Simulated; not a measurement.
# Ge2Pt3: a trial structure relaxed, part 3 of 4

Aim: relax Ge2Pt3 from this start, structure listed in a database for this formula (Pnma, No. 62), and see where it ends.

DFT PBE, scalar-relativistic, plane waves, PAW. Earlier steps stand in the parts before.

## 4. Full relaxation

input.yaml

```yaml
crystal:
  lattice:
    - [12.3800773736, 0.0, 0.0]
    - [0.0, 7.6220131151, 0.0]
    - [0.0, 0.0, 7.0296637118]
  atoms:
    - { symbol: Ge, position: [0.0056572073, 0.75, 0.8725546782] }
    - { symbol: Ge, position: [0.4943427927, 0.25, 0.3725546782] }
    - { symbol: Ge, position: [0.9943427927, 0.25, 0.1274453218] }
    - { symbol: Ge, position: [0.5056572073, 0.75, 0.6274453218] }
    - { symbol: Ge, position: [0.0086664839, 0.75, 0.3784996568] }
    - { symbol: Ge, position: [0.4913335161, 0.25, 0.8784996568] }
    - { symbol: Ge, position: [0.9913335161, 0.25, 0.6215003432] }
    - { symbol: Ge, position: [0.5086664839, 0.75, 0.1215003432] }
    - { symbol: Ge, position: [0.2541738676, 0.4732694961, 0.6255010429] }
    - { symbol: Ge, position: [0.2458261324, 0.5267305039, 0.1255010429] }
    - { symbol: Ge, position: [0.7458261324, 0.9732694961, 0.3744989571] }
    - { symbol: Ge, position: [0.7541738676, 0.0267305039, 0.8744989571] }
    - { symbol: Ge, position: [0.7458261324, 0.5267305039, 0.3744989571] }
    - { symbol: Ge, position: [0.7541738676, 0.4732694961, 0.8744989571] }
    - { symbol: Ge, position: [0.2541738676, 0.0267305039, 0.6255010429] }
    - { symbol: Ge, position: [0.2458261324, 0.9732694961, 0.1255010429] }
    - { symbol: Pt, position: [0.2146445879, 0.75, 0.8457119544] }
    - { symbol: Pt, position: [0.2853554121, 0.25, 0.3457119544] }
    - { symbol: Pt, position: [0.7853554121, 0.25, 0.1542880456] }
    - { symbol: Pt, position: [0.7146445879, 0.75, 0.6542880456] }
    - { symbol: Pt, position: [0.2168788763, 0.75, 0.4087083097] }
    - { symbol: Pt, position: [0.2831211237, 0.25, 0.9087083097] }
    - { symbol: Pt, position: [0.7831211237, 0.25, 0.5912916903] }
    - { symbol: Pt, position: [0.7168788763, 0.75, 0.0912916903] }
    - { symbol: Pt, position: [0.0892106852, 0.0604565913, 0.8725547093] }
    - { symbol: Pt, position: [0.4107893148, 0.9395434087, 0.3725547093] }
    - { symbol: Pt, position: [0.9107893148, 0.5604565913, 0.1274452907] }
    - { symbol: Pt, position: [0.5892106852, 0.4395434087, 0.6274452907] }
    - { symbol: Pt, position: [0.9107893148, 0.9395434087, 0.1274452907] }
    - { symbol: Pt, position: [0.5892106852, 0.0604565913, 0.6274452907] }
    - { symbol: Pt, position: [0.0892106852, 0.4395434087, 0.8725547093] }
    - { symbol: Pt, position: [0.4107893148, 0.5604565913, 0.3725547093] }
    - { symbol: Pt, position: [0.0916320154, 0.0593249733, 0.3763571131] }
    - { symbol: Pt, position: [0.4083679846, 0.9406750267, 0.8763571131] }
    - { symbol: Pt, position: [0.9083679846, 0.5593249733, 0.6236428869] }
    - { symbol: Pt, position: [0.5916320154, 0.4406750267, 0.1236428869] }
    - { symbol: Pt, position: [0.9083679846, 0.9406750267, 0.6236428869] }
    - { symbol: Pt, position: [0.5916320154, 0.0593249733, 0.1236428869] }
    - { symbol: Pt, position: [0.0916320154, 0.4406750267, 0.3763571131] }
    - { symbol: Pt, position: [0.4083679846, 0.5593249733, 0.8763571131] }
basis:
  ecutwfc: 420
kpoints:
  mp_grid: { grid: [4, 6, 6] }
hamiltonian:
  xc: pbe
scf:
  occupations: { method: gaussian, width: 0.1 }
output:
  forces: true
  stress: true
  eigenvalues: true
relax:
  adjacent_minimum: "off"
  f_tol: 0.01
  max_steps: 80
  cell: { stress_tol: 0.05 }
```

Command:

```bash
$ dft run input.yaml --threads 8 --pin off --max-ram 20480MiB --backend cpu --events-out ev --progress --plain --runs-dir out
```

The program printed:

```text
Warning: RAYON_NUM_THREADS=8 ignored (pool sized by the plan → 8); use --threads N
[... 9 set-up lines as earlier in the session ...]
Crystal: 40 atoms, lattice volume = 663.327 Å³
Basis set: ecut = 420 eV, 12947 PW (Γ), exchange–correlation on 180×108×96 points (8 copies of the dense FFT grid, shifted against one another)
Bands: 394, of which v1, the nominal top of the filled ones, is band 328 counted from 1 (327 counted from 0)
[... 1 set-up line as earlier in the session ...]
Space group: Pnma (ITA 62), of the structure as read, at distance tolerance 8.7e-5 Å
k-points: 48 of 144
[... 8 set-up lines as earlier in the session ...]
SCF iter   1: F=—  HF=-369289.100894 eV  |F-HF|=—  |Δ(HF+E_count)|=         —  Δρ=4.28e-3  dr2=5.07e-2  ethr=1.77e-3  ⟨swp⟩=5.0  Hψ=60811  notcnv=0  defer=1587
preconditioner: auto → Kerker (q_TF=auto, 2.723 Å⁻¹)  [metal: Δε(μ)=0.004 eV  Ē_g=15.710 eV  σ=0.100 eV  W_gap=0.02  n_scr=226 (ndim 8)  ℏωp=31.1 eV  f_vac=0.004  D(μ)=14.85/eV (n_scr^D=94)]
SCF iter   2: F=—  HF=-369289.121530 eV  |F-HF|=—  |Δ(HF+E_count)|=   2.06e-2  Δρ=2.46e-3  dr2=1.91e-2  ethr=7.73e-6  ⟨swp⟩=2.0  Hψ=25518  notcnv=0  defer=1594
SCF iter   3: F=—  HF=-369289.126186 eV  |F-HF|=—  |Δ(HF+E_count)|=   4.66e-3  Δρ=3.06e-4  dr2=9.60e-4  ethr=2.92e-6  ⟨swp⟩=2.0  Hψ=23519  notcnv=0  defer=1594
SCF iter   4: F=—  HF=-369289.126029 eV  |F-HF|=—  |Δ(HF+E_count)|=   1.57e-4  Δρ=1.58e-4  dr2=3.07e-4  ethr=1.46e-7  ⟨swp⟩=2.0  Hψ=27203  notcnv=0  defer=1594
SCF iter   5: F=—  HF=-369289.125985 eV  |F-HF|=—  |Δ(HF+E_count)|=   4.40e-5  Δρ=5.90e-5  dr2=6.50e-5  ethr=4.69e-8  ⟨swp⟩=2.0  Hψ=27336  notcnv=0  defer=1594
SCF iter   6: F=—  HF=-369289.126918 eV  |F-HF|=—  |Δ(HF+E_count)|=   9.33e-4  Δρ=1.87e-5  dr2=4.77e-6  ethr=9.91e-9  ⟨swp⟩=2.0  Hψ=23352  notcnv=0  defer=1594
SCF iter   7: F=—  HF=-369289.126919 eV  |F-HF|=—  |Δ(HF+E_count)|=   1.92e-7  Δρ=4.67e-6  dr2=1.99e-7  ethr=7.27e-10  ⟨swp⟩=2.0  Hψ=23520  notcnv=0  defer=1594
SCF iter   8: F=-369289.126919 eV  HF=-369289.126919 eV  |F-HF|=1.65e-8  |Δ(HF+E_count)|=   3.36e-8  Δρ=1.58e-6  dr2=2.58e-8  ethr=1.52e-11  ⟨swp⟩=8.6  Hψ=72477  notcnv=0
SCF 1 converged in 8 iterations: F = -369289.126919 eV  dr2 = 2.58e-8
relax step   1: F+E_penalty+E_count = -369289.12691861 eV  Δ(F+E_penalty+E_count) = +0.000e0 eV  max|allowed force component| = 9.675e-2 eV/Å  Δτ_max = 0.0000 Å  P = -0.226 GPa  Ω = 663.327 Å³  (8 SCF iters, dr2 threshold 1.00e-7 eV, accepted)
[... from here on, the SCF cycles and remarks between the steps are left out ...]
relax step   2: F+E_penalty+E_count = -369289.13493648 eV  Δ(F+E_penalty+E_count) = -8.018e-3 eV  max|allowed force component| = 1.097e-1 eV/Å  Δτ_max = 0.0201 Å  P = +0.069 GPa  Ω = 660.780 Å³  energy of the carried Pulay correction = +9.818e-4 eV  (6 SCF iters, dr2 threshold 1.44e-6 eV, accepted)
relax step   3: F+E_penalty+E_count = -369289.14939244 eV  Δ(F+E_penalty+E_count) = -1.446e-2 eV  max|allowed force component| = 1.095e-2 eV/Å  Δτ_max = 0.0098 Å  P = +0.010 GPa  Ω = 661.608 Å³  energy of the carried Pulay correction = +6.623e-4 eV  (6 SCF iters, dr2 threshold 7.52e-7 eV, accepted)
relax step   4: F+E_penalty+E_count = -369289.14955564 eV  Δ(F+E_penalty+E_count) = -1.632e-4 eV  max|allowed force component| = 9.565e-3 eV/Å  Δτ_max = 0.0060 Å  P = +0.020 GPa  Ω = 661.625 Å³  energy of the carried Pulay correction = +6.557e-4 eV  (7 SCF iters, dr2 threshold 7.50e-9 eV, accepted)
relax step   5: F+E_penalty+E_count = -369289.14899506 eV  Δ(F+E_penalty+E_count) = +5.606e-4 eV  max|allowed force component| = 9.529e-3 eV/Å  Δτ_max = 0.0000 Å  P = +0.021 GPa  Ω = 661.625 Å³  stress off target by 5.05e-2 GPa  SCF on the basis re-selected at this cell (its energy is not comparable with the rows above)  (9 SCF iters)
relax step   6: F+E_penalty+E_count = -369289.14911805 eV  Δ(F+E_penalty+E_count) = -1.230e-4 eV  max|allowed force component| = 1.947e-3 eV/Å  Δτ_max = 0.0054 Å  P = -0.004 GPa  Ω = 661.733 Å³  energy of the carried Pulay correction = -4.718e-5 eV  (7 SCF iters, dr2 threshold 6.37e-9 eV, accepted)
relax step   7: F+E_penalty+E_count = -369289.14915853 eV  Δ(F+E_penalty+E_count) = -4.048e-5 eV  max|allowed force component| = 1.945e-3 eV/Å  Δτ_max = 0.0000 Å  P = -0.004 GPa  Ω = 661.733 Å³  stress off target by 7.05e-3 GPa  SCF on the basis re-selected at this cell (its energy is not comparable with the rows above)  (8 SCF iters)
basis re-selected at this cell: Δ(F+E_penalty+E_count) = -4.048e-5 eV, ΔP = -0.000 GPa vs the last step (what re-selecting the basis moved, of the pressure what is left beyond the Pulay correction that the steps carried, after the strain that the cell walked since its last selection, with what the two solves' SCF thresholds leave and, on support functions, any second-order correction that the steps lacked; it is no measure of the basis error at this ecutwfc). This SCF's stress stands 7.05e-3 GPa from its target on what of the cell is left free (relax.cell.stress_tol is 5.00e-2 GPa) and its largest allowed force component is 1.94e-3 eV/Å (relax.f_tol is 1.00e-2 eV/Å): within both
SCF converged after 8 iterations
Free energy (F): -369289.149159 eV
Harris-Foulkes:  -369289.149159 eV  (|F-HF|=1.16e-10)
Internal energy: -369289.076723 eV  (E = F + TS)
E sigma→0 (E₀):  -369289.112941 eV
Entropy (-TS):   -0.072435 eV (-1.811 meV/atom)
Fermi energy:    17.834395 eV
--- Per-component energies (eV) ---
  E_band       = -5909.720120
  E_kinetic    = 17114.991053
  E_local      = -74433.043696  (includes V_loc(G=0)·N_el)
  E_nonlocal   = 11501.904088
  E_hartree    = 30092.687895
  E_xc         = -7501.492446
  E_vxc        = -8316.379896  (∫ρ·V_xc dr)
  E_paw        = -259234.924031  (= ΣΔE_a)
  E_vpaw       = -11962.576965  (= ΣTr[D̂ρ^β])
  E_aug_tail   = 0.009506  (compensation charges beyond the density's cutoff)
  E_ewald      = -86829.209092
  E_smearing   = -0.072435  (= −TS)
  E_closure    = 0.000000  (closes the sum)
  Σ components = -369289.149159   (vs F -369289.149159, Δ=0.00e0)
--- Forces (eV/Å), atoms counted from 1 ---
  atom   1  Ge    -0.00082989     0.00000000    -0.00051898
  atom   2  Ge     0.00082989     0.00000000    -0.00051898
  atom   3  Ge     0.00082989     0.00000000     0.00051898
  atom   4  Ge    -0.00082989     0.00000000     0.00051898
  atom   5  Ge    -0.00030683     0.00000000    -0.00034679
  atom   6  Ge     0.00030683     0.00000000    -0.00034679
  atom   7  Ge     0.00030683     0.00000000     0.00034679
  atom   8  Ge    -0.00030683     0.00000000     0.00034679
  atom   9  Ge     0.00000237    -0.00067796     0.00054508
  atom  10  Ge    -0.00000237     0.00067796     0.00054508
  atom  11  Ge    -0.00000237    -0.00067796    -0.00054508
  atom  12  Ge     0.00000237     0.00067796    -0.00054508
  atom  13  Ge    -0.00000237     0.00067796    -0.00054508
  atom  14  Ge     0.00000237    -0.00067796    -0.00054508
  atom  15  Ge     0.00000237     0.00067796     0.00054508
  atom  16  Ge    -0.00000237    -0.00067796     0.00054508
  atom  17  Pt     0.00116501     0.00000000     0.00052791
  atom  18  Pt    -0.00116501     0.00000000     0.00052791
  atom  19  Pt    -0.00116501     0.00000000    -0.00052791
  atom  20  Pt     0.00116501     0.00000000    -0.00052791
  atom  21  Pt     0.00068764     0.00000000     0.00194478
  atom  22  Pt    -0.00068764     0.00000000     0.00194478
  atom  23  Pt    -0.00068764     0.00000000    -0.00194478
  atom  24  Pt     0.00068764     0.00000000    -0.00194478
  atom  25  Pt    -0.00058760    -0.00015084    -0.00017639
  atom  26  Pt     0.00058760     0.00015084    -0.00017639
  atom  27  Pt     0.00058760    -0.00015084     0.00017639
  atom  28  Pt    -0.00058760     0.00015084     0.00017639
  atom  29  Pt     0.00058760     0.00015084     0.00017639
  atom  30  Pt    -0.00058760    -0.00015084     0.00017639
  atom  31  Pt    -0.00058760     0.00015084    -0.00017639
  atom  32  Pt     0.00058760    -0.00015084    -0.00017639
  atom  33  Pt     0.00034488     0.00068304    -0.00119325
  atom  34  Pt    -0.00034488    -0.00068304    -0.00119325
  atom  35  Pt    -0.00034488     0.00068304     0.00119325
  atom  36  Pt     0.00034488    -0.00068304     0.00119325
  atom  37  Pt    -0.00034488    -0.00068304     0.00119325
  atom  38  Pt     0.00034488     0.00068304     0.00119325
  atom  39  Pt     0.00034488    -0.00068304    -0.00119325
  atom  40  Pt    -0.00034488     0.00068304    -0.00119325
  max |Σ_I F_I| component: 2.39e-18 eV/Å
--- Stress (GPa, compression-positive) ---
       -0.007055       0.000000       0.000000
        0.000000      -0.002700       0.000000
        0.000000       0.000000      -0.002078
  P = ⅓ Tr σ = -0.0039 GPa (-0.039 kbar)
--- Band table (eV; the first three rows and the last of 48) ---
  k-point 0: bands = ["-80.7117", "-80.7115", "-80.7103", "-80.7103", "-80.7070", "-80.7070", "-80.7051", "-80.7051", "-80.7044", "-80.7042", "-80.7038", "-80.7037", "-80.6865", "-80.6864", "-80.6864", "-80.6864", "-80.6543", "-80.6543", "-80.6524", "-80.6524", "-80.6520", "-80.6520", "-80.6501", "-80.6501", "-35.0895", "-35.0881", "-35.0843", "-35.0840", "-35.0812", "-35.0782", "-35.0762", "-35.0761", "-35.0636", "-35.0616", "-35.0601", "-35.0597", "-35.0408", "-35.0393", "-35.0366", "-35.0353", "-35.0090", "-34.9989", "-34.9902", "-34.9800", "-34.9681", "-34.9670", "-34.9659", "-34.9644", "-34.9594", "-34.9565", "-34.9561", "-34.9524", "-34.9462", "-34.9458", "-34.9404", "-34.9393", "-34.9365", "-34.9364", "-34.9336", "-34.9298", "-34.9191", "-34.9188", "-34.9171", "-34.9163", "-34.9149", "-34.9130", "-34.9064", "-34.9051", "-34.9039", "-34.9033", "-34.8901", "-34.8901", "-34.8887", "-34.8885", "-34.8844", "-34.8787", "-34.8781", "-34.8777", "-34.8777", "-34.8711", "-34.8674", "-34.8652", "-34.8548", "-34.8527", "-34.8414", "-34.8387", "-34.8383", "-34.8357", "-34.8356", "-34.8351", "-34.8317", "-34.8308", "-34.8254", "-34.8226", "-34.8191", "-34.8156", "-7.1086", "-7.1083", "-7.1069", "-7.1068", "-7.1050", "-7.1050", "-7.1048", "-7.1046", "-7.1039", "-7.1039", "-7.0998", "-7.0994", "-7.0994", "-7.0993", "-7.0991", "-7.0987", "-7.0984", "-7.0983", "-7.0974", "-7.0969", "-7.0969", "-7.0961", "-7.0947", "-7.0942", "-7.0937", "-7.0933", "-7.0933", "-7.0922", "-7.0920", "-7.0915", "-7.0912", "-7.0902", "-7.0894", "-7.0885", "-7.0867", "-7.0865", "-7.0861", "-7.0855", "-7.0852", "-7.0849", "-7.0827", "-7.0827", "-7.0827", "-7.0826", "-7.0732", "-7.0731", "-7.0729", "-7.0729", "-7.0697", "-7.0696", "-7.0639", "-7.0637", "-7.0626", "-7.0623", "-7.0613", "-7.0612", "-7.0577", "-7.0573", "-7.0572", "-7.0567", "-7.0539", "-7.0535", "-7.0525", "-7.0521", "-7.0475", "-7.0475", "-7.0472", "-7.0469", "-7.0434", "-7.0434", "-7.0433", "-7.0433", "-7.0297", "-7.0295", "-7.0277", "-7.0276", "-7.0222", "-7.0221", "-7.0221", "-7.0221", "5.5831", "6.4386", "6.5895", "7.7555", "7.7946", "7.8607", "7.9185", "8.0812", "8.1126", "8.1137", "8.2998", "8.3023", "8.4652", "8.4656", "8.5496", "8.5640", "10.1241", "10.1279", "10.3473", "10.7033", "10.7662", "11.3753", "11.4205", "11.4709", "11.4732", "11.7678", "11.7793", "11.9590", "11.9601", "12.0245", "12.1100", "12.1294", "12.1419", "12.2350", "12.2472", "12.4887", "12.4953", "12.5542", "12.5563", "12.5672", "12.6727", "12.7120", "12.7588", "12.7725", "12.8388", "12.8735", "12.8809", "12.9860", "13.0120", "13.0251", "13.0431", "13.0741", "13.0816", "13.1614", "13.1623", "13.1849", "13.2124", "13.2536", "13.2574", "13.2616", "13.3566", "13.3595", "13.3740", "13.5458", "13.5533", "13.5649", "13.5919", "13.5952", "13.6382", "13.6544", "13.6955", "13.7095", "13.7097", "13.7920", "13.9113", "13.9609", "14.0829", "14.0913", "14.1267", "14.1942", "14.2907", "14.3022", "14.3480", "14.3614", "14.3686", "14.4037", "14.4729", "14.4871", "14.5354", "14.5394", "14.5797", "14.6236", "14.6277", "14.6621", "14.7068", "14.7321", "14.7942", "14.8449", "14.9016", "15.0351", "15.0577", "15.0819", "15.1614", "15.1987", "15.2754", "15.3342", "15.4200", "15.4236", "15.4634", "15.4879", "15.5015", "15.5489", "15.5563", "15.5657", "15.5748", "15.5850", "15.5936", "15.6550", "15.6566", "15.6706", "15.6847", "15.7692", "15.8150", "15.8361", "15.8386", "15.8578", "15.8667", "15.9041", "15.9493", "15.9574", "15.9881", "16.0218", "16.1336", "16.1729", "16.2195", "16.2231", "16.2393", "16.2881", "16.3122", "16.3146", "16.3205", "16.3500", "16.3955", "16.4156", "16.4481", "16.5812", "16.6002", "16.6477", "17.2501", "17.2901", "17.3589", "17.4173", "17.4863", "17.5091", "17.6271", "17.6389", "17.6909", "18.6218", "18.8180", "18.8845", "19.3258", "19.4793", "19.6348", "19.8517", "19.9550", "19.9943", "20.0715", "20.3731", "20.4133", "20.5096", "20.5508", "20.5634", "20.6128", "20.6918", "20.7734", "20.8290", "21.0589", "21.0601", "21.2470", "21.6362", "21.6778", "21.7664", "21.7669", "21.9252", "22.0918", "22.1359", "22.7315", "22.7502", "22.9351", "23.0374", "23.0979", "23.1704", "23.4556", "23.5498", "23.8117", "23.8511", "23.9606", "23.9919", "24.0035", "24.0450", "24.0615", "24.0991", "24.4286", "24.4537", "24.7510", "24.7651", "24.9096", "25.0162", "25.3467", "25.3789", "25.4389", "25.4595", "25.4684", "25.7427", "25.7916", "25.7950", "25.8699", "25.9499"]
[... 3 lines left out ...]
--- Relaxed structure (5 steps of the walk, 5 accepted, 2 SCFs on fresh bases) ---
  F+E_penalty+E_count = -369289.14915853 eV   max|allowed force component| = 1.945e-3 eV/Å   (the final SCF, on the basis selected at the relaxed cell)
  cell:  # Å, volume = 661.7328 Å³
    - [12.389740580355685, 0.0, 0.0]
    - [0.0, 7.643752633659556, 0.0]
    - [0.0, 0.0, 6.987371816958778]
  atoms:
    - { symbol: Ge, position: [0.006253257254528523, 0.75, 0.8727061764694688] }
    - { symbol: Ge, position: [0.4937467427454715, 0.25, 0.37270617646946885] }
    - { symbol: Ge, position: [0.9937467427454713, 0.25, 0.12729382353053106] }
    - { symbol: Ge, position: [0.5062532572545284, 0.75, 0.627293823530531] }
    - { symbol: Ge, position: [0.009290913339405517, 0.75, 0.37891850192303217] }
    - { symbol: Ge, position: [0.49070908666059454, 0.25, 0.8789185019230322] }
    - { symbol: Ge, position: [0.9907090866605944, 0.25, 0.6210814980769674] }
    - { symbol: Ge, position: [0.5092909133394055, 0.75, 0.12108149807696762] }
    - { symbol: Ge, position: [0.25398089373173754, 0.47404528536477836, 0.6256264350246521] }
    - { symbol: Ge, position: [0.2460191062682624, 0.5259547146352217, 0.12562643502465204] }
    - { symbol: Ge, position: [0.7460191062682625, 0.9740452853647784, 0.3743735649753478] }
    - { symbol: Ge, position: [0.7539808937317376, 0.025954714635221653, 0.8743735649753477] }
    - { symbol: Ge, position: [0.7460191062682625, 0.5259547146352217, 0.3743735649753478] }
    - { symbol: Ge, position: [0.7539808937317376, 0.47404528536477836, 0.8743735649753477] }
    - { symbol: Ge, position: [0.25398089373173754, 0.025954714635221653, 0.6256264350246521] }
    - { symbol: Ge, position: [0.2460191062682624, 0.9740452853647784, 0.12562643502465204] }
    - { symbol: Pt, position: [0.21568298540739445, 0.75, 0.8468336816506834] }
    - { symbol: Pt, position: [0.28431701459260555, 0.25, 0.3468336816506836] }
    - { symbol: Pt, position: [0.7843170145926055, 0.25, 0.15316631834931635] }
    - { symbol: Pt, position: [0.7156829854073946, 0.75, 0.6531663183493163] }
    - { symbol: Pt, position: [0.21776149620461538, 0.75, 0.4085145503448031] }
    - { symbol: Pt, position: [0.2822385037953846, 0.25, 0.908514550344803] }
    - { symbol: Pt, position: [0.7822385037953845, 0.25, 0.5914854496551968] }
    - { symbol: Pt, position: [0.7177614962046155, 0.75, 0.09148544965519682] }
    - { symbol: Pt, position: [0.08850472817622537, 0.059523559573318445, 0.8722017262313091] }
    - { symbol: Pt, position: [0.4114952718237747, 0.9404764404266814, 0.37220172623130937] }
    - { symbol: Pt, position: [0.9114952718237745, 0.5595235595733186, 0.12779827376869057] }
    - { symbol: Pt, position: [0.5885047281762252, 0.44047644042668155, 0.6277982737686906] }
    - { symbol: Pt, position: [0.9114952718237745, 0.9404764404266814, 0.12779827376869057] }
    - { symbol: Pt, position: [0.5885047281762252, 0.059523559573318445, 0.6277982737686906] }
    - { symbol: Pt, position: [0.08850472817622537, 0.44047644042668155, 0.8722017262313091] }
    - { symbol: Pt, position: [0.4114952718237747, 0.5595235595733186, 0.37220172623130937] }
    - { symbol: Pt, position: [0.0911030820514027, 0.05836252250102058, 0.37620710267983176] }
    - { symbol: Pt, position: [0.4088969179485973, 0.9416374774989794, 0.8762071026798318] }
    - { symbol: Pt, position: [0.9088969179485974, 0.5583625225010207, 0.623792897320168] }
    - { symbol: Pt, position: [0.5911030820514026, 0.4416374774989794, 0.1237928973201681] }
    - { symbol: Pt, position: [0.9088969179485974, 0.9416374774989794, 0.623792897320168] }
    - { symbol: Pt, position: [0.5911030820514026, 0.05836252250102058, 0.1237928973201681] }
    - { symbol: Pt, position: [0.0911030820514027, 0.4416374774989794, 0.37620710267983176] }
    - { symbol: Pt, position: [0.4088969179485973, 0.5583625225010207, 0.8762071026798318] }
```

Wall time 27 min (8 threads of Arm Neoverse V1, shared host); peak memory 14 GiB.

The steps of the relaxation:

| step | energy from step 1 (eV/cell) | largest force component (eV/Å) | pressure (GPa) | volume (Å³) |
| --- | --- | --- | --- | --- |
| 1 | 0.0000 | 0.0967 | -0.23 | 663.33 |
| 2 | -0.0080 | 0.1097 | 0.07 | 660.78 |
| 3 | -0.0225 | 0.0110 | 0.01 | 661.61 |
| 4 | -0.0226 | 0.0096 | 0.02 | 661.62 |
| 5 | -0.0221 | 0.0095 | 0.02 | 661.62 |
| 6 | -0.0222 | 0.0019 | 0.00 | 661.73 |
| 7 | -0.0222 | 0.0019 | 0.00 | 661.73 |

Step 1 is the start. Steps 5, 7 each repeat the geometry before them on a plane-wave basis chosen anew, so the energy can jump there without any move.

|  | before | after | change |
| --- | --- | --- | --- |
| a (Å) | 12.380 | 12.390 | +0.1 % |
| b (Å) | 7.622 | 7.644 | +0.3 % |
| c (Å) | 7.030 | 6.987 | -0.6 % |
| volume (Å³/atom) | 16.58 | 16.54 | -0.2 % |
| shortest distance (Å) | 2.572 | 2.566 | -0.2 % |
| space group (0.01 Å) | Pnma | Pnma | same |

The run keeps the 8 symmetry operations of the start, so it could not have lowered the symmetry.

(Continued in part 4 of 4.)
